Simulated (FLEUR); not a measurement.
**HfB: equation of state with r2SCAN**

Crystal: HfB.

```
Hf B
1.0
     0.00000    2.31000    2.31000
     2.31000    0.00000    2.31000
     2.31000    2.31000    0.00000
Hf B
1 1
Direct
  0.50000 0.50000 0.50000
  0.00000 0.00000 0.00000
```

- Program: FLEUR MaX-R8.1 (later development tree)
- Task: equation of state
- Functional: r2SCAN
- Potentials or basis: all-electron
- Basis: FLAPW
- Kmax: 4.8 1/bohr
- k mesh: 10 × 10 × 10
- Occupations: fermi-dirac, width 0.05 eV
- Spin: no spin polarisation
- Gmax: 14.9 1/bohr
- Muffin-tin radii: Hf 2.42, B 1.5 bohr
- lmax: Hf 10, B 8
- lnonsphr: Hf 10, B 8
- Local orbitals a species: Hf 4, B 3

- Equilibrium volume: 14.06 Å³/atom (rough: see the caveat)
- Bulk modulus: 171 GPa (rough)

Energy against volume, from the lowest point:
```tsv
volume (Å³/atom)	energy (meV/atom)
11.587	273.36
11.833	205.27
12.326	98.48
12.819	25.53
13.066	0.00
```

Caveat: the minimum lies near or beyond the end of the volumes run; the meta-GGA is that of a development version, with a GGA for the radial functions and cores and without core tails. Spin-orbit coupling is left out, which matters for the levels of Hf.
